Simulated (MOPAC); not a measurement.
# PM6-D3H4 run of C6H6O2 (SMILES Oc1cccc(O)c1)

Aim: the adiabatic ionisation energy of C6H6O2 at PM6-D3H4, from 2 runs. 

The calculation is run with MOPAC 23.2.5.

1 further run of the same task is left out (set aside as unsound or not needed).

**Experimental background.**

From CRC Handbook of Chemistry and Physics, for the gas at 298.15 K: heat of formation -65.7 kcal/mol.

How close the calculation comes is told below.

## 1. The structure to begin with

C6H6O2: 14 atoms, total charge 0, spin state singlet. As SMILES, `Oc1cccc(O)c1`. All atoms were displaced at random from a relaxed shape. The run starts from this shape.

Bond lengths: O1–C2 1.338 Å, C2–C3 1.417 Å, C3–C4 1.355 Å, C4–C5 1.373 Å, C5–C6 1.405 Å, C6–O7 1.349 Å, C2–C8 1.397 Å, C6–C8 1.381 Å, O1–H9 0.974 Å, C3–H10 1.082 Å, C4–H11 1.086 Å, C5–H12 1.102 Å, O7–H13 0.964 Å, C8–H14 1.087 Å. Some angles: O1–C2–C3 119.8°, O1–C2–C8 122.8°, C3–C2–C8 117.4°, C2–C3–C4 120.5°, C3–C4–C5 121.3°, C4–C5–C6 120.4°, C5–C6–O7 122.5°, C5–C6–C8 118.0°, O7–C6–C8 119.5°, C2–C8–C6 122.3°.

## 2. A geometry optimisation at PM6-D3H4

File input.mop:

```
SINGLET BONDS GNORM=0.01 GRADIENTS DISP CYCLES=300 PM6-D3H4 AUX(PRECISION=6) THREADS=1
C6H6O2 optimise

O      0.744427    -1.758240     1.898582
C      0.474496    -0.877277     0.928366
C      1.518925    -0.403972     0.096687
C      1.260571     0.482918    -0.894184
C     -0.009062     0.953878    -1.117776
C     -1.080341     0.517943    -0.320074
O     -2.347178     0.939765    -0.514240
C     -0.810041    -0.379399     0.694331
H     -0.072567    -1.997916     2.372099
H      2.503246    -0.806626     0.296033
H      2.079836     0.829580    -1.516384
H     -0.207957     1.670432    -1.930502
H     -2.380681     1.571971    -1.241858
H     -1.638530    -0.732169     1.302556
```

On the command line:

```console
$ mopac input.mop
```

input.out:

```text
MOPAC v23.2.5
PM6-D3H4 CALCULATION RESULTS
[...]
 *  GNORM      - EXIT WHEN GRADIENT NORM DROPS BELOW 0.010
[...]
           Empirical Formula: C6 H6 O2  =    14 atoms
      MOLECULAR POINT GROUP   :   Cs
[...]
 CYCLE:     1 TIME:   0.012 TIME LEFT:  2.00D  GRAD.:   128.349 HEAT: -63.77839
[...]
 CYCLE:    54 TIME:   0.008 TIME LEFT:  2.00D  GRAD.:     0.021 HEAT: -69.47548
[...]
     SCF FIELD WAS ACHIEVED
[...]
                              SUM =        -69.47548 KCAL/MOL = FINAL HEAT OF FORMATION
          TOTAL ENERGY            =      -1399.09234 EV
          ELECTRONIC ENERGY       =      -5684.58018 EV
          CORE-CORE REPULSION     =       4285.48784 EV
          COSMO AREA              =        140.27 SQUARE ANGSTROMS
          COSMO VOLUME            =        131.23 CUBIC ANGSTROMS
          GRADIENT NORM           =          0.02056          =       0.00550 PER ATOM
          IONIZATION POTENTIAL    =          9.139585 EV
          HOMO LUMO ENERGIES (EV) =         -9.140  0.070
          NO. OF FILLED LEVELS    =         21
          MOLECULAR WEIGHT        =        110.1122         POINT GROUP:  Cs
[...]
                             CARTESIAN COORDINATES
   1    O        0.765435064    -1.753621956     1.892583782
   2    C        0.445351746    -0.856240456     0.909280227
   3    C        1.529015276    -0.427017424     0.118355296
   4    C        1.283343241     0.486463954    -0.902979370
   5    C       -0.006849939     0.974332464    -1.147000082
   6    C       -1.053981642     0.517861059    -0.333026232
   7    O       -2.349510971     0.937555258    -0.494393691
   8    C       -0.862151767    -0.402204473     0.708826017
   9    H       -0.021154588    -2.031828575     2.425044992
  10    H        2.523856082    -0.814271153     0.319861296
  11    H        2.110909017     0.830643405    -1.527182897
  12    H       -0.180279628     1.684670594    -1.945780413
  13    H       -2.450459200     1.583043027    -1.236528435
[...]
              NET ATOMIC CHARGES AND DIPOLE CONTRIBUTIONS
  ATOM NO.   TYPE          CHARGE      No. of ELECS.   s-Pop       p-Pop
    1          O          -0.466815        6.4668     1.80493     4.66189
    2          C           0.440847        3.5592     1.07735     2.48180
    3          C          -0.404254        4.4043     1.10320     3.30105
    4          C           0.093021        3.9070     1.09894     2.80804
    5          C          -0.479296        4.4793     1.10605     3.37325
    6          C           0.455176        3.5448     1.07465     2.47017
    7          O          -0.472266        6.4723     1.80508     4.66718
    8          C          -0.522171        4.5222     1.10576     3.41641
    9          H           0.326823        0.6732     0.67318
   10          H           0.190492        0.8095     0.80951
   11          H           0.135355        0.8646     0.86464
   12          H           0.176857        0.8231     0.82314
[...]
 DIPOLE           X         Y         Z       TOTAL
 POINT-CHG.     0.054     0.753    -0.916     1.188
 HYBRID        -0.656     0.045     0.116     0.668
 SUM           -0.603     0.798    -0.800     1.281
[...]
 * JOB ENDED NORMALLY *
[...]
```

Wall time 0.34 s (1 thread of Arm Neoverse N1, shared host).

Step by step:

| step | energy from the first frame kept (eV) | largest force (eV/Å) |
| --- | --- | --- |
| 0 | 0.0000 | 2.9556 |
| 3 | -0.2042 | 0.8243 |
| 6 | -0.2327 | 0.2091 |
| 9 | -0.2404 | 0.3308 |
| 12 | -0.2458 | 0.1199 |
| 15 | -0.2467 | 0.0507 |
| 18 | -0.2470 | 0.0257 |
| 21 | -0.2470 | 0.0057 |
| 24 | -0.2470 | 0.0048 |
| 27 | -0.2470 | 0.0022 |
| 30 | -0.2470 | 0.0019 |
| 33 | -0.2470 | 0.0014 |
| 36 | -0.2470 | 0.0005 |
| 39 | -0.2470 | 0.0005 |
| 42 | -0.2470 | 0.0005 |
| 45 | -0.2470 | 0.0005 |
| 48 | -0.2470 | 0.0005 |
| 51 | -0.2470 | 0.0006 |
| 53 | -0.2470 | 0.0005 |

After the run. Bond lengths: O1–C2 1.369 Å, C2–C3 1.409 Å, C3–C4 1.392 Å, C4–C5 1.401 Å, C5–C6 1.403 Å, C6–O7 1.371 Å, C2–C8 1.399 Å, C6–C8 1.403 Å, O1–H9 0.990 Å, C3–H10 1.086 Å, C4–H11 1.092 Å, C5–H12 1.083 Å, O7–H13 0.989 Å, C8–H14 1.083 Å. Some angles: O1–C2–C3 115.0°, O1–C2–C8 122.3°, C3–C2–C8 122.7°, C2–C3–C4 118.4°, C3–C4–C5 121.3°, C4–C5–C6 118.2°, C5–C6–O7 122.5°, C5–C6–C8 122.8°, O7–C6–C8 114.7°, C2–C8–C6 116.6°.

## 3. The doublet cation: a structure relaxation at PM6-D3H4

File input.mop:

```
PM6-D3H4 DISP CHARGE=1 CYCLES=300 GNORM=0.05 AUX(PRECISION=9) THREADS=1
C6H6O2 optimise

O      0.765435 +1    -1.753622 +1     1.892584 +1
C      0.445352 +1    -0.856240 +1     0.909280 +1
C      1.529015 +1    -0.427017 +1     0.118355 +1
C      1.283343 +1     0.486464 +1    -0.902979 +1
C     -0.006850 +1     0.974332 +1    -1.147000 +1
C     -1.053982 +1     0.517861 +1    -0.333026 +1
O     -2.349511 +1     0.937555 +1    -0.494394 +1
C     -0.862152 +1    -0.402204 +1     0.708826 +1
H     -0.021155 +1    -2.031829 +1     2.425045 +1
H      2.523856 +1    -0.814271 +1     0.319861 +1
H      2.110909 +1     0.830643 +1    -1.527183 +1
H     -0.180280 +1     1.684671 +1    -1.945780 +1
H     -2.450459 +1     1.583043 +1    -1.236528 +1
H     -1.705506 +1    -0.723488 +1     1.308361 +1
```

On the command line:

```console
$ mopac input.mop
```

input.out, cut to the lines that bear on the results:

```text
MOPAC v23.2.5
PM6-D3H4 CALCULATION RESULTS
[...]
 *  GNORM      - EXIT WHEN GRADIENT NORM DROPS BELOW 0.050
[...]
           Empirical Formula: C6 H6 O2  =    14 atoms
      MOLECULAR POINT GROUP   :   Cs
[...]
 CYCLE:     1 TIME:   0.020 TIME LEFT:  2.00D  GRAD.:   156.538 HEAT:  129.0564
[...]
 CYCLE:    29 TIME:   0.004 TIME LEFT:  2.00D  GRAD.:     0.042 HEAT:  122.8953
[...]
     SCF FIELD WAS ACHIEVED
[...]
                              SUM =        122.89532 KCAL/MOL = FINAL HEAT OF FORMATION
          TOTAL ENERGY            =      -1390.74811 EV
          ELECTRONIC ENERGY       =      -5662.25751 EV
          CORE-CORE REPULSION     =       4271.50940 EV
          COSMO AREA              =        140.71 SQUARE ANGSTROMS
          COSMO VOLUME            =        131.79 CUBIC ANGSTROMS
          GRADIENT NORM           =          0.04186          =       0.01119 PER ATOM
          IONIZATION POTENTIAL    =         14.965456 EV
          ALPHA SOMO LUMO (EV)    =        -15.057 -5.726
          BETA  SOMO LUMO (EV)    =        -14.965 -7.591
          NO. OF ALPHA ELECTRONS  =         21
          NO. OF BETA  ELECTRONS  =         20
          MOLECULAR WEIGHT        =        110.1122         POINT GROUP:  Cs
[...]
                             CARTESIAN COORDINATES
[...]
              NET ATOMIC CHARGES AND DIPOLE CONTRIBUTIONS
  ATOM NO.   TYPE          CHARGE      No. of ELECS.   s-Pop       p-Pop
    1          O          -0.306385        6.3064     1.80641     4.49997
    2          C           0.474459        3.5255     1.10220     2.42334
    3          C          -0.131842        4.1318     1.14791     2.98394
    4          C          -0.055328        4.0553     1.11127     2.94406
    5          C          -0.222799        4.2228     1.14696     3.07583
    6          C           0.501507        3.4985     1.10182     2.39667
    7          O          -0.305207        6.3052     1.80231     4.50290
    8          C          -0.565002        4.5650     1.10706     3.45794
    9          H           0.366255        0.6337     0.63375
   10          H           0.221043        0.7790     0.77896
   11          H           0.207294        0.7927     0.79271
   12          H           0.207533        0.7925     0.79247
[...]
                    (S**2)  =    0.865081
[...]
 * JOB ENDED NORMALLY *
[...]
```

Wall time 0.3 s (1 thread of Arm Neoverse N1, shared host).

The path in brief:

| step | energy from the first frame kept (eV) | largest force (eV/Å) |
| --- | --- | --- |
| 0 | 0.0000 | 3.8464 |
| 2 | -0.2366 | 1.0888 |
| 4 | -0.2534 | 0.6817 |
| 6 | -0.2626 | 0.1795 |
| 8 | -0.2642 | 0.1695 |
| 10 | -0.2647 | 0.2030 |
| 12 | -0.2661 | 0.1262 |
| 14 | -0.2667 | 0.0523 |
| 16 | -0.2670 | 0.0346 |
| 18 | -0.2671 | 0.0149 |
| 20 | -0.2671 | 0.0120 |
| 22 | -0.2672 | 0.0058 |
| 24 | -0.2672 | 0.0035 |
| 26 | -0.2672 | 0.0019 |
| 28 | -0.2672 | 0.0009 |

After the run. Bond lengths: O1–C2 1.323 Å, C2–C3 1.469 Å, C3–C4 1.398 Å, C4–C5 1.391 Å, C5–C6 1.465 Å, C6–O7 1.324 Å, C2–C8 1.394 Å, C6–C8 1.400 Å, O1–H9 1.021 Å, C3–H10 1.098 Å, C4–H11 1.103 Å, C5–H12 1.095 Å, O7–H13 1.017 Å, C8–H14 1.098 Å. Some angles: O1–C2–C3 112.8°, O1–C2–C8 125.8°, C3–C2–C8 121.4°, C2–C3–C4 118.8°, C3–C4–C5 121.0°, C4–C5–C6 119.2°, C5–C6–O7 122.7°, C5–C6–C8 121.2°, O7–C6–C8 116.2°, C2–C8–C6 118.5°.

## 4. What came out

At PM6-D3H4:

| quantity | value |
| --- | --- |
| run 1, PM6-D3H4: total energy at the end | -51.41570 Eh |
| run 1, PM6-D3H4: dipole moment | 1.28 D |
| run 1, PM6-D3H4: HOMO energy | -9.14 eV |
| run 1, PM6-D3H4: LUMO energy | 0.07 eV |
| run 1, PM6-D3H4: HOMO–LUMO gap | 9.21 eV |
| run 1, PM6-D3H4: dispersion energy | -6.39 kJ/mol |
| run 1, PM6-D3H4: heat of formation | -69.5 kcal/mol |
| doublet cation: total energy at the end | -51.10905 Eh |
| doublet cation: HOMO energy (over α and β) | -14.96 eV |
| doublet cation: LUMO energy (over α and β) | -7.59 eV |
| doublet cation: dispersion energy | -6.32 kJ/mol |
| doublet cation: heat of formation | 122.9 kcal/mol |
| doublet cation: ⟨S²⟩ | 0.865 |
| adiabatic ionisation energy (to the doublet cation, no zero-point term) | 8.342 eV |

In words: The adiabatic ionisation energy (to the doublet cation, no zero-point term) is 8.34 eV (805 kJ/mol). The optimisation (run 1, PM6-D3H4) took 53 steps and changed the energy by -0.247 eV. The measured heat of formation at 298 K is -65.7 kcal/mol (CRC Handbook of Chemistry and Physics); the method is off by -3.8 kcal/mol. ⟨S²⟩ (doublet cation) is 0.87 where a pure doublet has 0.75: the reference is spin-contaminated. The optimisation (doublet cation) took 28 steps and changed the energy by -0.267 eV.
